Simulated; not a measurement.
# Cs: single points about a listed cell

Aim: see how energy, forces, stress and gap of Cs answer to moves of single atoms, further strains and shifts, swapped elements, distortions that keep the symmetry, other functionals. Nothing is relaxed unless a step says so.

Program: an electronic-structure code. Level of theory: DFT PBE, scalar-relativistic, plane waves, PAW. These are calculated values, not measurements.

## (1) The starting structure

The structure is hexagonal, space group P6_3/mmc (No. 194). The conventional cell has a = 5.566 Å, b = 5.566 Å, c = 9.258 Å, α = 90.00°, β = 90.00°, γ = 120.00°.

Structure file:

```
CELL_PARAMETERS angstrom
5.56631 0.00000 0.00000
-2.78315 4.82056 0.00000
0.00000 0.00000 9.25848
ATOMIC_POSITIONS crystal
Cs 0.33333 0.66667 0.25000
Cs 0.66667 0.33333 0.75000
```

The structure comes from the Materials Project (structure only).

## (2) Substitution of an element, cell strained: Cs → Rb, first probe

Against the listed cell: Rb takes all sites of Cs, and lengths are scaled by 0.941 as a first guess of the size; strain xx, yy, zz, yz, xz, xy = -4.0, -4.0, -4.0, +0.0, +0.0, +0.0 %.

input.yaml reads:

```yaml
crystal:
  lattice:
    - [5.0293381964, 0.0, 0.0]
    - [-2.5146690982, 4.3555346424, 0.0]
    - [0.0, 0.0, 8.3653362615]
  atoms:
    - { symbol: Rb, position: [0.33333333, 0.66666667, 0.25] }
    - { symbol: Rb, position: [0.66666667, 0.33333333, 0.75] }
basis:
  ecutwfc: 420
kpoints:
  mp_grid: { grid: [6, 6, 2] }
hamiltonian:
  xc: pbe
scf:
  occupations: { method: gaussian, width: 0.1 }
output:
  forces: true
  stress: true
  eigenvalues: true
```

The log of the run, cut to the lines that bear on the results:

```text
Warning: RAYON_NUM_THREADS=1 ignored (pool sized by the plan → 1); use --threads N
[...]
Pseudopotentials: kind: paw
Pseudopotential: Rb, paw, valence charge 9, recommended cutoff 420 eV (normal), Rb.paw
Functional definition: PBE
[...]
Crystal: 2 atoms, lattice volume = 183.247 Å³
Basis set: ecut = 420 eV, 3621 PW (Γ), exchange–correlation on 72×72×120 points (8 copies of the dense FFT grid, shifted against one another)
Bands: 13, of which v1, the nominal top of the filled ones, is band 9 counted from 1 (8 counted from 0)
Symmetry: 24 space group operations
Space group: P63/mmc (ITA 194), of the structure as read, at distance tolerance 5.7e-5 Å
k-points: 14 of 72
[...]
SCF iter   1: F=—  HF=-6534.734695 eV  |F-HF|=—  |Δ(HF+E_count)|=         —  Δρ=2.19e-4  dr2=5.56e-5  ethr=1.77e-3  ⟨swp⟩=7.4  Hψ=1220  notcnv=0
[...]
SCF iter   6: F=-6534.735262 eV  HF=-6534.735262 eV  |F-HF|=2.33e-10  |Δ(HF+E_count)|=   9.76e-9  Δρ=2.83e-6  dr2=1.40e-8  ethr=5.56e-10  ⟨swp⟩=5.6  Hψ=918  notcnv=0
[...]
SCF converged after 6 iterations
Free energy (F): -6534.735262 eV
[...]
E sigma→0 (E₀):  -6534.733250 eV
Entropy (-TS):   -0.004024 eV (-2.012 meV/atom)
Fermi energy:    2.017212 eV
[...]
--- Forces (eV/Å), atoms counted from 1 ---
  atom   1  Rb     0.00000000    -0.00000000     0.00000000
  atom   2  Rb     0.00000000     0.00000000     0.00000000
[...]
--- Stress (GPa, compression-positive) ---
        0.098661      -0.000000       0.000000
       -0.000000       0.098661      -0.000000
        0.000000      -0.000000      -0.257788
  P = ⅓ Tr σ = -0.0202 GPa (-0.202 kbar)
--- Band table (eV; the first three rows and the last of 14) ---
  k-point 0: bands = ["-26.9830", "-26.9797", "-11.1143", "-11.0390", "-11.0390", "-11.0275", "-11.0275", "-11.0265", "-0.0486", "2.0010", "2.5159", "5.3761", "5.4139"]
[...]
```

Run time: 0.91 s. Hardware: 1 thread of an x86-64 CPU, shared host; peak memory 0.38 GiB.

## (3) One element swapped, cell strained: Cs → Rb

Changes to input.yaml since step 2:

```diff
@@ -11,3 +11,3 @@
 kpoints:
-  mp_grid: { grid: [6, 6, 2] }
+  mp_grid: { grid: [12, 12, 6] }
 hamiltonian:
```

The log of the run, cut to the lines that bear on the results:

```text
Warning: RAYON_NUM_THREADS=1 ignored (pool sized by the plan → 1); use --threads N
[...]
Pseudopotentials: kind: paw
Pseudopotential: Rb, paw, valence charge 9, recommended cutoff 420 eV (normal), Rb.paw
Functional definition: PBE
[...]
Crystal: 2 atoms, lattice volume = 183.247 Å³
Basis set: ecut = 420 eV, 3621 PW (Γ), exchange–correlation on 72×72×120 points (8 copies of the dense FFT grid, shifted against one another)
Bands: 13, of which v1, the nominal top of the filled ones, is band 9 counted from 1 (8 counted from 0)
Symmetry: 24 space group operations
Space group: P63/mmc (ITA 194), of the structure as read, at distance tolerance 5.7e-5 Å
k-points: 76 of 864
[...]
SCF iter   1: F=—  HF=-6534.704683 eV  |F-HF|=—  |Δ(HF+E_count)|=         —  Δρ=2.51e-4  dr2=2.98e-4  ethr=1.77e-3  ⟨swp⟩=7.5  Hψ=6605  notcnv=0
[...]
SCF iter   7: F=-6534.705619 eV  HF=-6534.705619 eV  |F-HF|=2.58e-9  |Δ(HF+E_count)|=   4.73e-9  Δρ=9.65e-7  dr2=2.76e-9  ethr=5.56e-10  ⟨swp⟩=5.3  Hψ=4792  notcnv=0
[...]
SCF converged after 7 iterations
Free energy (F): -6534.705619 eV
[...]
E sigma→0 (E₀):  -6534.701207 eV
Entropy (-TS):   -0.008826 eV (-4.413 meV/atom)
Fermi energy:    1.898852 eV
[...]
--- Forces (eV/Å), atoms counted from 1 ---
  atom   1  Rb     0.00000000    -0.00000000     0.00000000
  atom   2  Rb    -0.00000000     0.00000000     0.00000000
[...]
--- Stress (GPa, compression-positive) ---
        0.022795      -0.000000      -0.000000
       -0.000000       0.022795      -0.000000
       -0.000000      -0.000000      -0.062853
  P = ⅓ Tr σ = -0.0058 GPa (-0.058 kbar)
--- Band table (eV; the first three rows and the last of 76) ---
  k-point 0: bands = ["-26.9848", "-26.9814", "-11.1174", "-11.0400", "-11.0400", "-11.0297", "-11.0286", "-11.0286", "-0.0492", "2.0001", "2.5157", "5.3749", "5.4132"]
[...]
```

Wall time 3.7 s (1 thread of an x86-64 CPU, shared host); peak memory 0.52 GiB.

## (4) Another functional, on a distorted cell: r2SCAN

The change: strain xx, yy, zz, yz, xz, xy = -0.1, -0.1, -0.1, +0.0, +0.0, +0.0 %.

input.yaml reads:

```yaml
crystal:
  lattice:
    - [5.5625209657, 0.0, 0.0]
    - [-2.7812604828, 4.8172844654, 0.0]
    - [0.0, 0.0, 9.2521831943]
  atoms:
    - { symbol: Cs, position: [0.33333333, 0.66666667, 0.25] }
    - { symbol: Cs, position: [0.66666667, 0.33333333, 0.75] }
basis:
  ecutwfc: 500
kpoints:
  mp_grid: { grid: [9, 9, 6] }
hamiltonian:
  xc: r2scan
scf:
  occupations: { method: gaussian, width: 0.1 }
output:
  forces: true
  stress: true
  eigenvalues: true
```

The log of the run, cut to the lines that bear on the results:

```text
Warning: RAYON_NUM_THREADS=1 ignored (pool sized by the plan → 1); use --threads N
[...]
Pseudopotentials: kind: paw
Pseudopotential: Cs, paw, valence charge 9, recommended cutoff 500 eV (meta_gga), Cs.paw
Functional definition: r2SCAN
[...]
Crystal: 2 atoms, lattice volume = 247.924 Å³
Basis set: ecut = 500 eV, 6327 PW (Γ), exchange–correlation on 180×180×288 points (64 copies of the dense FFT grid, shifted against one another)
Bands: 13, of which v1, the nominal top of the filled ones, is band 9 counted from 1 (8 counted from 0)
Symmetry: 24 space group operations
Space group: P63/mmc (ITA 194), of the structure as read, at distance tolerance 6.3e-5 Å
k-points: 48 of 486
[...]
SCF iter   1: F=—  HF=-11371.844088 eV  |F-HF|=—  |Δ(HF+E_count)|=         —  Δρ=2.14e-3  dr2=1.44e-2  dr2_τ=3.31e-4  ethr=1.77e-3  ⟨swp⟩=7.0  Hψ=4278  notcnv=0
[...]
SCF iter   8: F=-11371.851544 eV  HF=-11371.851544 eV  |F-HF|=7.75e-9  |Δ(HF+E_count)|=   2.25e-7  Δρ=1.24e-6  dr2=1.19e-8  dr2_τ=8.14e-11  ethr=5.56e-10  ⟨swp⟩=8.0  Hψ=3774  notcnv=0
[...]
SCF converged after 8 iterations
Free energy (F): -11371.851544 eV
[...]
E sigma→0 (E₀):  -11371.845705 eV
Entropy (-TS):   -0.011679 eV (-5.839 meV/atom)
Fermi energy:    2.022010 eV
[...]
--- Forces (eV/Å), atoms counted from 1 ---
  atom   1  Cs     0.00000000     0.00000000     0.00000000
  atom   2  Cs    -0.00000000    -0.00000000    -0.00000000
[...]
--- Stress (GPa, compression-positive) ---
        0.007029       0.000000       0.000000
        0.000000       0.007029       0.000000
        0.000000       0.000000      -0.002418
  P = ⅓ Tr σ = 0.0039 GPa (0.039 kbar)
--- Band table (eV; the first three rows and the last of 48) ---
  k-point 0: bands = ["-22.8217", "-22.8173", "-9.3149", "-9.2249", "-9.2249", "-9.2119", "-9.2119", "-9.2114", "0.2947", "2.0518", "2.5581", "4.6082", "4.6527"]
[...]
```

Run time: 11 s. Hardware: 1 thread of an x86-64 CPU, shared host; peak memory 1.2 GiB.

## (5) A change within the space group

The change: strain xx, yy, zz, yz, xz, xy = -0.9, -0.9, -3.9, +0.0, +0.0, +0.0 %.

input.yaml reads:

```yaml
crystal:
  lattice:
    - [5.5138157877, 0.0, 0.0]
    - [-2.7569078939, 4.775104544, 0.0]
    - [0.0, 0.0, 8.8934171346]
  atoms:
    - { symbol: Cs, position: [0.33333333, 0.66666667, 0.25] }
    - { symbol: Cs, position: [0.66666667, 0.33333333, 0.75] }
basis:
  ecutwfc: 420
kpoints:
  mp_grid: { grid: [9, 9, 6] }
hamiltonian:
  xc: pbe
scf:
  occupations: { method: gaussian, width: 0.1 }
output:
  forces: true
  stress: true
  eigenvalues: true
```

The log of the run, cut to the lines that bear on the results:

```text
Warning: RAYON_NUM_THREADS=1 ignored (pool sized by the plan → 1); use --threads N
[...]
Pseudopotentials: kind: paw
Pseudopotential: Cs, paw, valence charge 9, recommended cutoff 420 eV (normal), Cs.paw
Functional definition: PBE
[...]
Crystal: 2 atoms, lattice volume = 234.155 Å³
Basis set: ecut = 420 eV, 4619 PW (Γ), exchange–correlation on 80×80×120 points (8 copies of the dense FFT grid, shifted against one another)
Bands: 13, of which v1, the nominal top of the filled ones, is band 9 counted from 1 (8 counted from 0)
Symmetry: 24 space group operations
Space group: P63/mmc (ITA 194), of the structure as read, at distance tolerance 6.2e-5 Å
k-points: 48 of 486
[...]
SCF iter   1: F=—  HF=-11341.535512 eV  |F-HF|=—  |Δ(HF+E_count)|=         —  Δρ=3.39e-4  dr2=6.84e-4  ethr=1.77e-3  ⟨swp⟩=6.6  Hψ=4138  notcnv=0
[...]
SCF iter   6: F=-11341.535845 eV  HF=-11341.535845 eV  |F-HF|=1.17e-8  |Δ(HF+E_count)|=   1.83e-7  Δρ=2.40e-6  dr2=1.95e-8  ethr=5.56e-10  ⟨swp⟩=6.8  Hψ=3598  notcnv=0
[...]
SCF converged after 6 iterations
Free energy (F): -11341.535845 eV
[...]
E sigma→0 (E₀):  -11341.528724 eV
Entropy (-TS):   -0.014242 eV (-7.121 meV/atom)
Fermi energy:    2.170292 eV
[...]
--- Forces (eV/Å), atoms counted from 1 ---
  atom   1  Cs     0.00000000     0.00000000     0.00000000
  atom   2  Cs     0.00000000    -0.00000000     0.00000000
[...]
--- Stress (GPa, compression-positive) ---
       -0.017997       0.000000       0.000000
        0.000000      -0.017997       0.000000
        0.000000       0.000000       0.043621
  P = ⅓ Tr σ = 0.0025 GPa (0.025 kbar)
--- Band table (eV; the first three rows and the last of 48) ---
  k-point 0: bands = ["-21.7053", "-21.6994", "-8.5845", "-8.4741", "-8.4741", "-8.4553", "-8.4553", "-8.4530", "0.4924", "2.1471", "2.9311", "4.5123", "4.5123"]
[...]
```

Run time: 3.9 s. Hardware: 1 thread of an x86-64 CPU, shared host; peak memory 0.53 GiB.

## (6) A distortion that keeps the symmetry

The change: strain xx, yy, zz, yz, xz, xy = +1.1, +1.1, -7.9, +0.0, +0.0, +0.0 %.

Changes to input.yaml since step 5:

```diff
@@ -2,5 +2,5 @@
   lattice:
-    - [5.5138157877, 0.0, 0.0]
-    - [-2.7569078939, 4.775104544, 0.0]
-    - [0.0, 0.0, 8.8934171346]
+    - [5.6278693988, 0.0, 0.0]
+    - [-2.8139346994, 4.8738778686, 0.0]
+    - [0.0, 0.0, 8.5276146309]
   atoms:
```

The log of the run, cut to the lines that bear on the results:

```text
Warning: RAYON_NUM_THREADS=1 ignored (pool sized by the plan → 1); use --threads N
[...]
Pseudopotentials: kind: paw
Pseudopotential: Cs, paw, valence charge 9, recommended cutoff 420 eV (normal), Cs.paw
Functional definition: PBE
[...]
Crystal: 2 atoms, lattice volume = 233.909 Å³
Basis set: ecut = 420 eV, 4601 PW (Γ), exchange–correlation on 80×80×120 points (8 copies of the dense FFT grid, shifted against one another)
Bands: 13, of which v1, the nominal top of the filled ones, is band 9 counted from 1 (8 counted from 0)
Symmetry: 24 space group operations
Space group: P63/mmc (ITA 194), of the structure as read, at distance tolerance 6.2e-5 Å
k-points: 48 of 486
[...]
SCF iter   1: F=—  HF=-11341.527572 eV  |F-HF|=—  |Δ(HF+E_count)|=         —  Δρ=3.11e-4  dr2=4.77e-4  ethr=1.77e-3  ⟨swp⟩=6.6  Hψ=4152  notcnv=0
[...]
SCF iter   6: F=-11341.527886 eV  HF=-11341.527886 eV  |F-HF|=1.07e-8  |Δ(HF+E_count)|=   2.02e-7  Δρ=1.93e-6  dr2=2.87e-8  ethr=5.56e-10  ⟨swp⟩=6.7  Hψ=3500  notcnv=0
[...]
SCF converged after 6 iterations
Free energy (F): -11341.527886 eV
[...]
E sigma→0 (E₀):  -11341.519721 eV
Entropy (-TS):   -0.016331 eV (-8.165 meV/atom)
Fermi energy:    2.174748 eV
[...]
--- Forces (eV/Å), atoms counted from 1 ---
  atom   1  Cs     0.00000000    -0.00000000     0.00000000
  atom   2  Cs     0.00000000     0.00000000    -0.00000000
[...]
--- Stress (GPa, compression-positive) ---
       -0.049236      -0.000000      -0.000000
       -0.000000      -0.049236      -0.000000
       -0.000000      -0.000000       0.140472
  P = ⅓ Tr σ = 0.0140 GPa (0.140 kbar)
--- Band table (eV; the first three rows and the last of 48) ---
  k-point 0: bands = ["-21.7023", "-21.6944", "-8.5944", "-8.4805", "-8.4805", "-8.4542", "-8.4542", "-8.4428", "0.4969", "2.2513", "3.1138", "4.4346", "4.4346"]
[...]
```

It took 4 s on 1 thread of an x86-64 CPU, shared host; peak memory 0.54 GiB.

(Continued in part 2 of 2.)
